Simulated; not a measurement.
# CH7NSiTe: a spread of methods and bases, part 2 of 2

Gaussian basis; the settings change from run to run.

## 8. B97/def2-mTZVPP

Options: high accuracy.

in.yaml

```yaml
crystal:
  periodic: [false, false, false]
  atoms:
    - {symbol: C, position_ang: [-1.467696, 1.340188, -0.520169]}
    - {symbol: Te, position_ang: [-0.661025, 1.107691, 1.459504]}
    - {symbol: Si, position_ang: [0.538959, -0.990208, 0.899842]}
    - {symbol: N, position_ang: [1.554942, -0.724859, -0.455831]}
    - {symbol: H, position_ang: [-2.326012, 0.684969, -0.645756]}
    - {symbol: H, position_ang: [-1.768905, 2.380417, -0.626602]}
    - {symbol: H, position_ang: [-0.687571, 1.099831, -1.239126]}
    - {symbol: H, position_ang: [-0.374758, -2.089889, 0.494003]}
    - {symbol: H, position_ang: [1.208133, -1.368990, 2.177562]}
    - {symbol: H, position_ang: [1.779958, -1.480149, -1.082505]}
    - {symbol: H, position_ang: [2.269574, -0.016103, -0.440422]}
basis:
  gaussian: {orbitals: def2-mTZVPP}
hamiltonian: {xc: {name: B97}}
accuracy: high
```

On the command line:

```sh
$ dft run in.yaml --threads 4 --pin off --events-out ev --progress --plain --max-ram 10444MiB
```

What it wrote:

```text
Functional definition: B97
  name "B97"
  cite "Becke, J. Chem. Phys. 107, 8554 (1997) doi:10.1063/1.475007"
  parameter cx = 0.1943
  parameter cx0 = 0.8094
  parameter cx1 = 0.5073
  parameter cx2 = 0.7481
  parameter css0 = 0.1737
  parameter css1 = 2.3487
  parameter css2 = -2.4868
  parameter cos0 = 0.9454
  parameter cos1 = 0.7471
  parameter cos2 = -4.5961
  exchange = spin_sum(e_x_unif_s*poly(b97_u_x, cx0, cx1, cx2)) + cx*exact_x
  correlation = spin_sum(e_c_pw_same_spin*poly(b97_u_same, css0, css1, css2))
      + integral(e_c_pw_opposite_spin*poly(b97_u_opposite, cos0, cos1, cos2))
3078 factors; integrals over basis functions are off by at most 2.2e-8 eV
mean field evaluation 1: about -17803.3231 eV, gradient 7.0e1 eV
mean field evaluation 2: about -17785.3191 eV, gradient 1.1e2 eV
mean field evaluation 4: about -17813.1392 eV, gradient 5.2e0 eV
mean field evaluation 8: about -17813.3551 eV, gradient 6.3e-1 eV
mean field evaluation 16: about -17813.3564 eV, gradient 1.7e-4 eV
mean field -17813.35643636 eV, -654.6287747096 hartree, gradient 3.5e-8 eV, S^2 0.000000; 0 other end points of the search recorded, 0 dependent functions left out
reference -17813.35643882 eV, -654.6287748000 hartree; 29, 29 occupied and 112, 112 virtual orbitals, 3078 factors
Total energy: -17813.35643882 eV, -654.6287748000 hartree
```

Run time: 14 s. Hardware: 4 threads of Arm Neoverse V2, shared host; peak memory 0.95 GiB.

## 9. B97/def2-mTZVPP

This run has relativity set to none.

in.yaml: that of step 8 with these lines changed.

```diff
@@ -16,3 +16,2 @@
   gaussian: {orbitals: def2-mTZVPP}
-hamiltonian: {xc: {name: B97}}
-accuracy: high
+hamiltonian: {xc: {name: B97}, pseudopotentials: {relativity: none}}
```

Launched as before.

What it wrote:

```text
Functional definition: B97
  name "B97"
  cite "Becke, J. Chem. Phys. 107, 8554 (1997) doi:10.1063/1.475007"
  parameter cx = 0.1943
  parameter cx0 = 0.8094
  parameter cx1 = 0.5073
  parameter cx2 = 0.7481
  parameter css0 = 0.1737
  parameter css1 = 2.3487
  parameter css2 = -2.4868
  parameter cos0 = 0.9454
  parameter cos1 = 0.7471
  parameter cos2 = -4.5961
  exchange = spin_sum(e_x_unif_s*poly(b97_u_x, cx0, cx1, cx2)) + cx*exact_x
  correlation = spin_sum(e_c_pw_same_spin*poly(b97_u_same, css0, css1, css2))
      + integral(e_c_pw_opposite_spin*poly(b97_u_opposite, cos0, cos1, cos2))
1418 factors; their error is unknown
mean field evaluation 1: about -17803.3438 eV, gradient 7.0e1 eV
mean field evaluation 2: about -17785.2506 eV, gradient 1.1e2 eV
mean field evaluation 4: about -17813.1659 eV, gradient 5.2e0 eV
mean field evaluation 8: about -17813.3559 eV, gradient 3.6e-1 eV
mean field evaluation 16: about -17813.3560 eV, gradient 3.2e-5 eV
mean field -17813.35601612 eV, -654.6287592660 hartree, gradient 3.2e-5 eV, S^2 0.000000; 0 other end points of the search recorded, 0 dependent functions left out
reference -17813.35604223 eV, -654.6287602254 hartree; 29, 29 occupied and 112, 112 virtual orbitals, 1418 factors
Total energy: -17813.35604223 eV, -654.6287602254 hartree
```

Run time: 3.1 s. Hardware: 4 threads of Arm Neoverse V2, shared host; peak memory 0.46 GiB.

## 10. wB97X-V/def2-SVP

Options: atoms shaken by 0.15 Å, finite nuclei, high accuracy.

in.yaml

```yaml
crystal:
  periodic: [false, false, false]
  atoms:
    - {symbol: C, position_ang: [-1.332937, 1.433999, -0.499022]}
    - {symbol: Te, position_ang: [-0.705863, 1.047955, 1.433649]}
    - {symbol: Si, position_ang: [0.673899, -1.461474, 0.751052]}
    - {symbol: N, position_ang: [1.516843, -0.625948, -0.588106]}
    - {symbol: H, position_ang: [-2.258870, 0.528371, -0.993867]}
    - {symbol: H, position_ang: [-1.524996, 2.560176, -0.474952]}
    - {symbol: H, position_ang: [-0.586933, 1.132409, -1.512805]}
    - {symbol: H, position_ang: [-0.277016, -2.025192, 0.489711]}
    - {symbol: H, position_ang: [0.985487, -1.734340, 2.275730]}
    - {symbol: H, position_ang: [1.790183, -1.402310, -1.127690]}
    - {symbol: H, position_ang: [2.255691, 0.071450, -0.408678]}
basis:
  gaussian: {orbitals: def2-SVP, nuclear_model: gaussian}
hamiltonian: {xc: {name: wB97X-V}}
accuracy: high
output: {forces: true}
```

The command is unchanged.

What it wrote:

```text
Functional definition: wB97X-V
  name "wB97X-V"
  cite "Mardirossian & Head-Gordon, Phys. Chem. Chem. Phys. 16, 9904 (2014) doi:10.1039/C3CP54374A"
  cite "Becke, J. Chem. Phys. 107, 8554 (1997) doi:10.1063/1.475007"
  cite "Vydrov & Van Voorhis, J. Chem. Phys. 133, 244103 (2010) doi:10.1063/1.3521275"
  parameter omega = 0.3/bohr
  parameter cx = 0.167
  parameter cx1 = 0.603
  parameter cx2 = 1.194
  parameter css0 = 0.556
  parameter css1 = -0.257
  parameter cos0 = 1.219
  parameter cos1 = -1.850
  parameter b = 6.0
  parameter c = 0.01
  exchange = spin_sum(e_x_unif_sr(omega)*poly(b97_u_x, 1 - cx, cx1, cx2)) + cx*exact_x_sr(omega) + exact_x_lr(omega)
  correlation = spin_sum(e_c_pw_same_spin*poly(b97_u_same, css0, css1))
      + integral(e_c_pw_opposite_spin*poly(b97_u_opposite, cos0, cos1)) + vv10(b, c)
2609 factors; integrals over basis functions are off by at most 1.2e-8 eV
474 factors; integrals over basis functions are off by at most 2.6e-9 eV
mean field evaluation 1: about -17796.6595 eV, gradient 4.1e1 eV
mean field evaluation 2: about -17796.9313 eV, gradient 4.0e1 eV
mean field evaluation 4: about -17800.4272 eV, gradient 9.4e-1 eV
mean field evaluation 8: about -17800.5648 eV, gradient 8.3e-2 eV
mean field evaluation 16: about -17800.5649 eV, gradient 4.1e-4 eV
mean field -17800.56485143 eV, -654.1586926340 hartree, gradient 4.7e-8 eV, S^2 0.000000; 0 other end points of the search recorded, 0 dependent functions left out
the calculation of the forces begins
reference -17800.56485125 eV, -654.1586926274 hartree; 29, 29 occupied and 78, 78 virtual orbitals, 2609 factors
Total energy: -17800.56485125 eV, -654.1586926274 hartree
Atom 0 at    -1.332937     1.433999    -0.499022 Å, force    -0.745400    -2.897276    -5.786225 eV/Å
Atom 1 at    -0.705863     1.047955     1.433649 Å, force     1.327342    -2.064483     0.834652 eV/Å
Atom 2 at     0.673899    -1.461474     0.751052 Å, force     9.982066    11.576681     5.549839 eV/Å
Atom 3 at     1.516843    -0.625948    -0.588106 Å, force    -0.786235    -0.710948     2.296485 eV/Å
Atom 4 at    -2.258870     0.528371    -0.993867 Å, force     2.059310     3.486563     2.041364 eV/Å
Atom 5 at    -1.524996     2.560176    -0.474952 Å, force    -0.517382    -1.462781    -0.714231 eV/Å
Atom 6 at    -0.586933     1.132409    -1.512805 Å, force    -1.325332     1.339428     3.433697 eV/Å
Atom 7 at    -0.277016    -2.025192     0.489711 Å, force   -11.537017    -7.762537    -4.148414 eV/Å
Atom 8 at     0.985487    -1.734340     2.275730 Å, force     0.643981    -0.093704    -1.595136 eV/Å
Atom 9 at     1.790183    -1.402310    -1.127690 Å, force     1.314120    -0.810281    -1.864814 eV/Å
Atom 10 at     2.255691     0.071450    -0.408678 Å, force    -0.415452    -0.600660    -0.047217 eV/Å
Dipole moment:     0.709913    -0.734693    -0.431892 e Å
```

It took 34 s on 4 threads of Arm Neoverse V2, shared host; peak memory 0.74 GiB.

Largest force 16.262 eV/Å, dipole 5.33 D.

## 11. The runs in one table

| level | charge | multiplicity | geometry | functions | energy (eV) | time |
| --- | --- | --- | --- | --- | --- | --- |
| B97/x2c-TZVPPall | 0 | 1 | relaxed | 262 | -195405.469 | 51 s |
| wB97X-V/x2c-TZVPPall | 0 | 3 | shaken | 262 | -195393.692 | 47 s |
| PBE0-DH/def2-TZVPP | 0 | 1 | shaken | 252 | -17806.689 | 17 s |
| PBE/ANO-RCC-VTZP | 0 | 1 | relaxed | 260 | -195387.898 | 9 s |
| PBE/def2-TZVPP | -1 | 2 | relaxed | 252 | -17805.998 | 30 s |
| BHLYP/def2-mTZVP | 0 | 1 | scaled | 117 | -17800.725 | 6 s |
| B97/def2-mTZVPP | 0 | 1 | relaxed | 141 | -17813.356 | 14 s |
| B97/def2-mTZVPP | 0 | 1 | relaxed | 141 | -17813.356 | 3.1 s |
| wB97X-V/def2-SVP | 0 | 1 | shaken | 107 | -17800.565 | 34 s |

## 12. Summary of results

This closing draws on all 2 parts.

| quantity | value |
| --- | --- |
| runs | 9 |
| quickest | B97/def2-mTZVPP, 3.1 s |
| slowest | B97/x2c-TZVPPall, 51 s |
| spread of total energies, same state and geometry | 177592.1 eV |
| dipole, same state and geometry | 2.05 to 2.06 D |

**Reading.** Run time spans a factor of 16, from B97/def2-mTZVPP to B97/x2c-TZVPPall. The jobs differ in tasks and options as well as level. Total energies at one charge and spin differ by 177592 eV between levels, so only differences within one level mean anything. Some of these runs are scalar-relativistic and others not, which shifts the totals of all-electron atoms past neon by several eV an atom and more; core potentials, where a basis has them, take the core out of the total altogether. At the PBE0-D4/def2-TZVP geometry and in the same state, the sound runs without point charges leave forces up to 0.39 eV/Å (PBE/ANO-RCC-VTZP), against 16.3 eV/Å where the atoms were moved.
